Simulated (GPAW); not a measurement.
Crystal: CoW3.

```
CELL_PARAMETERS angstrom
3.90735 0.00000 0.00000
0.00000 3.90735 0.00000
0.00000 0.00000 3.90735
ATOMIC_POSITIONS crystal
W 0.50000 0.50000 0.00000
W 0.50000 0.00000 0.50000
W 0.00000 0.50000 0.50000
Co 0.00000 0.00000 0.00000
```

The cell comes from a database or a generator and needn't be the stable form of this composition.

| Item | Value |
| --- | --- |
| Program | GPAW 26.7.0 |
| Task | relaxation of cell and atoms |
| Functional | PBEsol |
| Dispersion | D3(BJ)+ATM |
| Potentials or basis | PAW data sets generated in the run's folder for this functional |
| Cutoff | 600 eV |
| Basis | pw |
| k mesh | 5 × 5 × 5 |
| Occupations | fermi-dirac, width 0.05 eV |
| Spin | collinear spin, ferromagnetic start |
| Starting moments | [0.0, 0.0, 0.0, 2.0] μB |

At the start: pressure -15.7 GPa; volume 14.91 Å³/atom.

Task: Where does the relaxation end?

Result: Over 4 steps the energy falls by 40.9 meV/atom and the volume is 14.08 Å³/atom (-5.6 %); space group Pm-3m (No. 221, to 0.05 Å); moment 0.85 μB per cell.

Step by step:
```csv
step,energy change (eV),largest force (eV/Å),pressure (GPa),volume (Å³)
1,0.0000,0.0000,-15.68,59.66
2,-0.0773,0.0000,-11.86,58.73
3,-0.1624,0.0000,1.10,56.11
4,-0.1637,0.0000,-0.06,56.32
```

Final structure:
```yaml
crystal:
  lattice:
    - [3.83317, 0.00000, 0.00000]
    - [0.00000, 3.83317, 0.00000]
    - [0.00000, 0.00000, 3.83317]
  atoms:
    - { symbol: W, position: [0.50000, 0.50000, 0.00000] }
    - { symbol: W, position: [0.50000, 0.00000, 0.50000] }
    - { symbol: W, position: [0.00000, 0.50000, 0.50000] }
    - { symbol: Co, position: [0.00000, 0.00000, 0.00000] }
```

Caveat: each step starts from the last one's moments, so a moment once lost doesn't come back; the real-space grid changes only in steps as the cell moves; pairwise dispersion overbinds metals, which lowers pressure and volume.

The GPAW run behind this (4 atoms in its input) took 4 min (wall time) on one thread of Arm Neoverse V1. The host was shared with other jobs, which can slow a run.
